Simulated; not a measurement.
**TaO2F: short molecular dynamics**

The task, for TaO2F: follow short trajectories in a supercell.

Method: DFT PBEsol, scalar-relativistic, plane waves, PAW.

## (1) Starting point

The structure is tetragonal, space group P4_2/mmc (No. 131). The conventional cell has a = 3.981 Å, b = 3.981 Å, c = 7.773 Å, α = 90.00°, β = 90.00°, γ = 90.00°. Ta (site symmetry mmm) is surrounded by 4 O at 1.94 to 1.99 Å and 2 F at 1.99 Å. O (site symmetry -4m2) has 2 Ta at 1.94 Å as nearest neighbours. Around O (site symmetry mmm) lie 2 Ta at 1.99 Å. Around F (site symmetry mmm) lie 2 Ta at 1.99 Å.

As a file:

```
CELL_PARAMETERS angstrom
3.98117 0.00000 0.00000
0.00000 3.98117 0.00000
0.00000 0.00000 7.77349
ATOMIC_POSITIONS crystal
Ta 0.00000 0.00000 0.00000
Ta 0.00000 0.00000 0.50000
O 0.00000 0.00000 0.25000
O 0.00000 0.00000 0.75000
O 0.50000 0.00000 0.00000
O 0.00000 0.50000 0.50000
F 0.00000 0.50000 0.00000
F 0.50000 0.00000 0.50000
```

The structure comes from the Materials Project (structure only).

## (2) Quick check of gap, pressure and forces

Input file input.yaml:

```yaml
crystal:
  lattice:
    - [3.981168, 0.0, 0.0]
    - [0.0, 3.981168, 0.0]
    - [0.0, 0.0, 7.773488]
  atoms:
    - { symbol: Ta, position: [0.0, 0.0, 0.0] }
    - { symbol: Ta, position: [0.0, 0.0, 0.5] }
    - { symbol: O, position: [0.0, 0.0, 0.25] }
    - { symbol: O, position: [0.0, 0.0, 0.75] }
    - { symbol: O, position: [0.5, 0.0, 0.0] }
    - { symbol: O, position: [0.0, 0.5, 0.5] }
    - { symbol: F, position: [0.0, 0.5, 0.0] }
    - { symbol: F, position: [0.5, 0.0, 0.5] }
basis:
  ecutwfc: 420
kpoints:
  mp_grid: { grid: [4, 4, 4] }
hamiltonian:
  xc: pbesol
scf:
  occupations: { method: gaussian, width: 0.1 }
output:
  forces: true
  stress: true
  eigenvalues: true
```

Started as:

```bash
$ dft run input.yaml --threads 4 --pin off --max-ram 5120MiB --backend cpu --events-out ev --progress --plain --runs-dir out
```

Output, shortened:

```text
[...]
SCF converged after 9 iterations
Free energy (F): -23464.474237 eV
[...]
E sigma→0 (E₀):  -23464.474237 eV
Fermi energy:    5.630080 eV
[...]
--- Forces (eV/Å), atoms counted from 1 ---
  atom   1  Ta    -0.00000000     0.00000000     0.00000000
  atom   2  Ta    -0.00000000     0.00000000     0.00000000
  atom   3  O      0.00000000     0.00000000    -0.00000000
  atom   4  O      0.00000000     0.00000000     0.00000000
  atom   5  O     -0.00000000     0.00000000     0.00000000
  atom   6  O      0.00000000     0.00000000     0.00000000
  atom   7  F      0.00000000     0.00000000     0.00000000
  atom   8  F      0.00000000    -0.00000000     0.00000000
[...]
--- Stress (GPa, compression-positive) ---
       -4.861241       0.000000       0.000000
        0.000000      -4.861241       0.000000
        0.000000       0.000000      -5.368530
  P = ⅓ Tr σ = -5.0303 GPa (-50.303 kbar)
--- Band table (eV; the first three rows and the last of 18) ---
[...]
```

Run time: 1 s. Hardware: 4 threads of an x86-64 CPU, shared host; peak memory 0.53 GiB.

The cell is taken as given, not relaxed at this level.

## (3) The perfect supercell on the trajectory's mesh

Input file input.yaml:

```yaml
crystal:
  lattice:
    - [3.981168, -3.981168, 0.0]
    - [3.981168, 3.981168, 0.0]
    - [0.0, 0.0, 7.773488]
  atoms:
    - { symbol: Ta, position: [0.0, 0.0, 0.0] }
    - { symbol: Ta, position: [0.5, 0.5, 0.0] }
    - { symbol: Ta, position: [0.0, 0.0, 0.5] }
    - { symbol: Ta, position: [0.5, 0.5, 0.5] }
    - { symbol: O, position: [0.0, 0.0, 0.25] }
    - { symbol: O, position: [0.5, 0.5, 0.25] }
    - { symbol: O, position: [0.0, 0.0, 0.75] }
    - { symbol: O, position: [0.5, 0.5, 0.75] }
    - { symbol: O, position: [0.25, 0.25, 0.0] }
    - { symbol: O, position: [0.75, 0.75, 0.0] }
    - { symbol: O, position: [0.75, 0.25, 0.5] }
    - { symbol: O, position: [0.25, 0.75, 0.5] }
    - { symbol: F, position: [0.75, 0.25, 0.0] }
    - { symbol: F, position: [0.25, 0.75, 0.0] }
    - { symbol: F, position: [0.25, 0.25, 0.5] }
    - { symbol: F, position: [0.75, 0.75, 0.5] }
  symmetry: { detect: false }
basis:
  ecutwfc: 420
kpoints:
  mp_grid: { grid: [2, 2, 2], shift: [0.5, 0.5, 0.5] }
hamiltonian:
  xc: pbesol
scf:
  occupations: { method: gaussian, width: 0.1 }
output:
  forces: true
  stress: true
  eigenvalues: true
```

Started as:

```bash
$ dft run input.yaml --threads 4 --pin off --max-ram 5120MiB --backend cpu --events-out ev --progress --plain --runs-dir out
```

Output, shortened:

```text
Warning: RAYON_NUM_THREADS=4 ignored (pool sized by the plan → 4); use --threads N
[...]
Pseudopotentials: kind: paw
Pseudopotential: Ta, paw, valence charge 13, recommended cutoff 420 eV (normal), Ta.paw
Pseudopotential: O, paw, valence charge 6, recommended cutoff 420 eV (normal), O.paw
Pseudopotential: F, paw, valence charge 7, recommended cutoff 420 eV (normal), F.paw
Functional definition: PBEsol
[...]
Crystal: 16 atoms, lattice volume = 246.415 Å³
Basis set: ecut = 420 eV, 4821 PW (Γ), exchange–correlation on 80×80×108 points (8 copies of the dense FFT grid, shifted against one another)
Bands: 80, of which v1, the nominal top of the filled ones, is band 64 counted from 1 (63 counted from 0)
Symmetry: 1 space group operations
k-points: 4 of 8 (time reversal used)
[...]
SCF iter   1: F=—  HF=-46929.181345 eV  |F-HF|=—  |Δ(HF+E_count)|=         —  Δρ=1.67e-2  dr2=5.99e-1  ethr=1.77e-3  ⟨swp⟩=6.0  Hψ=1236  notcnv=0
[...]
SCF iter   9: F=-46929.052538 eV  HF=-46929.052538 eV  |F-HF|=1.80e-7  |Δ(HF+E_count)|=   1.48e-6  Δρ=5.35e-6  dr2=9.25e-8  ethr=7.81e-11  ⟨swp⟩=8.0  Hψ=1340  notcnv=0
[...]
SCF converged after 9 iterations
Free energy (F): -46929.052538 eV
[...]
E sigma→0 (E₀):  -46929.052538 eV
Fermi energy:    5.918927 eV
[...]
--- Forces (eV/Å), atoms counted from 1 ---
  atom   1  Ta     0.00000167     0.00000077    -0.00000090
  atom   2  Ta    -0.00000166    -0.00000098    -0.00000154
  atom   3  Ta     0.00000070     0.00000133     0.00000111
  atom   4  Ta    -0.00000057    -0.00000162     0.00000167
  atom   5  O     -0.00000003    -0.00000021     0.00002175
  atom   6  O     -0.00000064     0.00000034     0.00001234
  atom   7  O      0.00000039     0.00000037    -0.00002192
  atom   8  O      0.00000022    -0.00000049    -0.00001248
[...]
--- Stress (GPa, compression-positive) ---
       -4.981505       0.000000      -0.000000
        0.000000      -4.981461      -0.000000
       -0.000000      -0.000000      -5.404581
  P = ⅓ Tr σ = -5.1225 GPa (-51.225 kbar)
--- Band table (eV) ---
[...]
```

Wall time 1.4 s (4 threads of an x86-64 CPU, shared host); peak memory 0.7 GiB.

## (4) Molecular dynamics, 1800 K

73 steps of 2 fs with a Langevin thermostat, velocities drawn for 1800 K, at 1.06 times the reference volume.

Edit input.yaml of step 3 so:

```diff
@@ -2,5 +2,5 @@
   lattice:
-    - [3.981168, -3.981168, 0.0]
-    - [3.981168, 3.981168, 0.0]
-    - [0.0, 0.0, 7.773488]
+    - [4.059249941, -4.059249941, 0.0]
+    - [4.059249941, 4.059249941, 0.0]
+    - [0.0, 0.0, 7.9259480397]
   atoms:
@@ -22,3 +22,2 @@
     - { symbol: F, position: [0.75, 0.75, 0.5] }
-  symmetry: { detect: false }
 basis:
@@ -30,3 +29,5 @@
 scf:
-  occupations: { method: gaussian, width: 0.1 }
+  occupations: { method: fermi_dirac, width: 0.1551 }
+  lower_state_search: "off"
+  convergence: { dr2_threshold: 1.0e-07 }
 output:
@@ -34,2 +35,9 @@
   stress: true
-  eigenvalues: true
+md:
+  timestep: 2.0
+  n_steps: 73
+  ensemble: nvt_langevin
+  temperature: 1800.0
+  initial_velocities: maxwell_boltzmann
+  seed: 2359
+  friction: 0.05
```

Started as:

```bash
$ dft run input.yaml --threads 4 --pin off --max-ram 5120MiB --backend cpu --events-out ev --progress --plain --runs-dir out
```

Output, shortened:

```text
Warning: md: disabling space-group detection — thermal motion breaks the input geometry's symmetry, so no spatial operation reduces the k-mesh or symmetrises the density; time reversal is kept, so that k and −k are solved as one point where they differ and the mesh holds both, and exact [...]
Warning: output.stress: scf.convergence.dr2_threshold = 1e-7 eV (the SCF's general default) is looser than the 1.6e-9 eV advised for a printed stress (1e-10 eV for each atom of the cell: 16). What an SCF threshold leaves in a stress goes as its square root, and in the free energy as the [...]
Warning: RAYON_NUM_THREADS=4 ignored (pool sized by the plan → 4); use --threads N
band count auto-derived: 82 (N_el = 128.0; filled up to band 64; 80 by the electrons, moments and atoms)
[...]
[... 5 set-up lines as earlier in the session ...]
[...]
Crystal: 16 atoms, lattice volume = 261.200 Å³
Basis set: ecut = 420 eV, 5103 PW (Γ), exchange–correlation on 80×80×108 points (8 copies of the dense FFT grid, shifted against one another)
Bands: 82, of which v1, the nominal top of the filled ones, is band 64 counted from 1 (63 counted from 0)
[... 1 set-up line as earlier in the session ...]
k-points: 4 of 8 (time reversal used)
[...]
SCF iter   1: F=—  HF=-46928.286816 eV  |F-HF|=—  |Δ(HF+E_count)|=         —  Δρ=1.68e-2  dr2=6.54e-1  ethr=1.77e-3  ⟨swp⟩=6.0  Hψ=1298  notcnv=0
[...]
md step     0: t =     0.00 fs  T =  1687.5 K  F+E_penalty+E_count = -46928.15381342 eV  E_kin = 3.490020 eV  P_inst = -12.4541 GPa  (9 SCF iters)
[...]
md step     6: t =    12.00 fs  T =  1455.3 K  F+E_penalty+E_count = -46926.25924693 eV  E_kin = 3.009843 eV  P_inst = -10.0283 GPa  (9 SCF iters)
md step     7: t =    14.00 fs  T =  1528.4 K  F+E_penalty+E_count = -46926.06307108 eV  E_kin = 3.161012 eV  P_inst = -10.0079 GPa  (8 SCF iters)
```

## (5) More of the same log: dynamics (nvt_langevin) at 1800 K, volume x 1.06

The log, continued, shortened:

```text
md step     8: t =    16.00 fs  T =  1541.2 K  F+E_penalty+E_count = -46925.94849962 eV  E_kin = 3.187423 eV  P_inst = -10.2593 GPa  (8 SCF iters)
[...]
md step    24: t =    48.00 fs  T =  1417.7 K  F+E_penalty+E_count = -46926.07257658 eV  E_kin = 2.931943 eV  P_inst = -9.3774 GPa  (8 SCF iters)
[...]
md step    40: t =    80.00 fs  T =  2229.0 K  F+E_penalty+E_count = -46925.58798354 eV  E_kin = 4.609999 eV  P_inst = -10.5027 GPa  (10 SCF iters)
[...]
md step    56: t =   112.00 fs  T =  1551.4 K  F+E_penalty+E_count = -46925.16952792 eV  E_kin = 3.208548 eV  P_inst = -6.2473 GPa  (8 SCF iters)
[...]
md step    72: t =   144.00 fs  T =  2335.4 K  F+E_penalty+E_count = -46925.96937155 eV  E_kin = 4.830078 eV  P_inst = -11.4758 GPa  (8 SCF iters)
[...]
SCF converged after 10 iterations
Free energy (F): -46925.860880 eV
[...]
E sigma→0 (E₀):  -46925.859772 eV
Entropy (-TS):   -0.002216 eV (-0.139 meV/atom)
Fermi energy:    5.457089 eV
[...]
--- Forces (eV/Å), atoms counted from 1 ---
  atom   1  Ta     0.45440709     0.34475045    -0.04979132
  atom   2  Ta     1.86270547     0.32019069    -0.11485040
  atom   3  Ta     0.79587244     1.92262567     0.49056171
  atom   4  Ta    -1.73778144    -1.20286040     1.53106453
  atom   5  O     -0.95707429    -2.57107337    -2.00373984
  atom   6  O      0.41218851     1.28623809    -3.08237155
  atom   7  O      0.43244556    -0.77398948    -0.14917486
  atom   8  O     -0.21661049    -0.52212937     0.87795031
[...]
--- Stress (GPa, compression-positive) ---
      -10.498910      -1.283020       1.060227
       -1.283020      -7.635454      -1.126313
        1.060227      -1.126313     -20.848648
  P = ⅓ Tr σ = -12.9943 GPa (-129.943 kbar)
--- MD trajectory: 73 steps, t = 0.0 → 146.0 fs ---
  final state: T = 2361.0 K   F+E_penalty+E_count = -46925.86087995 eV   E_kin = 4.882901 eV
```

Wall time 1.7 min (4 threads of an x86-64 CPU, shared host); peak memory 0.78 GiB.

## (6) The trajectory in numbers

Every 4 steps (energy changes from step 0; pressure with its kinetic part):

| time (fs) | T (K) | potential (meV/atom) | pressure (GPa) |
| --- | --- | --- | --- |
| 0.0 | 1688 | 0.0 | -12.5 |
| 8.0 | 1687 | 64.6 | -10.9 |
| 16.0 | 1541 | 137.8 | -10.3 |
| 24.0 | 1825 | 121.8 | -11.5 |
| 32.0 | 1912 | 112.2 | -11.2 |
| 40.0 | 1333 | 139.6 | -10.5 |
| 48.0 | 1418 | 130.1 | -9.4 |
| 56.0 | 1629 | 121.3 | -9.2 |
| 64.0 | 2031 | 121.1 | -9.2 |
| 72.0 | 1986 | 139.2 | -11.1 |
| 80.0 | 2229 | 160.4 | -10.5 |
| 88.0 | 2040 | 149.1 | -10.9 |
| 96.0 | 1549 | 189.1 | -7.2 |
| 104.0 | 1842 | 186.7 | -6.2 |
| 112.0 | 1551 | 186.5 | -6.2 |
| 120.0 | 2216 | 200.6 | -4.4 |
| 128.0 | 1925 | 225.8 | -4.7 |
| 136.0 | 2258 | 168.5 | -8.9 |
| 144.0 | 2335 | 136.5 | -11.5 |

Frames as positions (Å) and forces (eV/Å):

```xyz
16
Lattice="4.059 -4.059 0.000 4.059 4.059 0.000 0.000 0.000 7.926" Properties=species:S:1:pos:R:3:forces:R:3 pbc="T T T" time_fs=98.0 T_K=1760
Ta    0.143    0.034    0.103    1.319    3.864   -0.737
Ta    4.130    0.185    0.073   -1.715   -2.337   -0.242
Ta    0.087   -0.125    4.040   -2.592    0.900    1.738
Ta    4.224   -0.027    4.010   -0.377    0.481   -0.288
O     0.033    0.198    2.002   -0.649   -0.556   -1.179
O     3.594    0.367    2.174    1.997   -0.684   -2.634
O    -0.339    0.326    5.891    1.902   -1.483    0.835
O     4.063   -0.093    5.893   -0.559    1.575    2.735
O     1.990   -0.001    0.073   -0.998   -0.200   -0.667
O     5.880    0.290    0.063    2.150   -0.368    0.734
O     4.209   -1.796    3.953    0.795   -1.782   -0.766
O     4.032    2.123    4.107   -1.191    0.155    0.061
F     4.496   -1.990   -0.238   -1.041    0.520    1.261
F     4.192    2.180   -0.079   -1.026   -0.767   -0.197
F     1.856   -0.521    3.908    3.651    0.959    0.407
F     6.210    0.325    4.047   -1.666   -0.277   -1.060
16
Lattice="4.059 -4.059 0.000 4.059 4.059 0.000 0.000 0.000 7.926" Properties=species:S:1:pos:R:3:forces:R:3 pbc="T T T" time_fs=146.0 T_K=2361
Ta    0.125    0.153    0.132    0.454    0.345   -0.050
Ta    4.141    0.082    0.096    1.863    0.320   -0.115
Ta    0.194   -0.056    4.024    0.796    1.923    0.491
Ta    4.357    0.020    3.925   -1.738   -1.203    1.531
O     0.287    0.545    2.107   -0.957   -2.571   -2.004
O     3.816   -0.018    2.040    0.412    1.286   -3.082
O    -0.133    0.278    5.961    0.432   -0.774   -0.149
O     4.232    0.166    5.865   -0.217   -0.522    0.878
O     1.897   -0.238    0.040    0.337    0.237   -0.452
O     5.999    0.402    0.170   -0.791   -0.903    0.231
O     4.288   -1.762    3.659   -0.563    0.409    2.394
O     4.266    2.178    3.896    0.611    1.116   -0.156
F     4.615   -1.932   -0.077   -0.797    0.182    0.106
F     3.830    2.039    0.001   -0.366    1.180    0.337
F     2.067    0.597    4.213    0.180   -1.456   -0.162
F     6.292    0.000    3.638    0.343    0.431    0.202
```

Pair distribution functions g(r) over the second half, up to half the cell's height:

| r (Å) | O-Ta | F-Ta | F-O | O-O |
| --- | --- | --- | --- | --- |
| 1.55 | 0.0 | 0.0 | 0.0 | 0.0 |
| 1.65 | 0.4 | 0.0 | 0.0 | 0.0 |
| 1.75 | 3.0 | 0.2 | 0.0 | 0.0 |
| 1.85 | 5.9 | 1.2 | 0.0 | 0.0 |
| 1.95 | 5.3 | 10.2 | 0.0 | 0.0 |
| 2.05 | 3.0 | 5.7 | 0.0 | 0.0 |
| 2.15 | 3.9 | 2.8 | 0.0 | 0.0 |
| 2.25 | 2.6 | 2.8 | 0.0 | 0.0 |
| 2.35 | 0.9 | 1.4 | 0.1 | 0.1 |
| 2.45 | 0.7 | 0.2 | 1.0 | 0.5 |
| 2.55 | 0.0 | 0.0 | 1.7 | 0.8 |
| 2.65 | 0.0 | 0.0 | 4.3 | 1.9 |
| 2.75 | 0.0 | 0.0 | 4.3 | 1.9 |

(Part 1 of 2 ends here.)
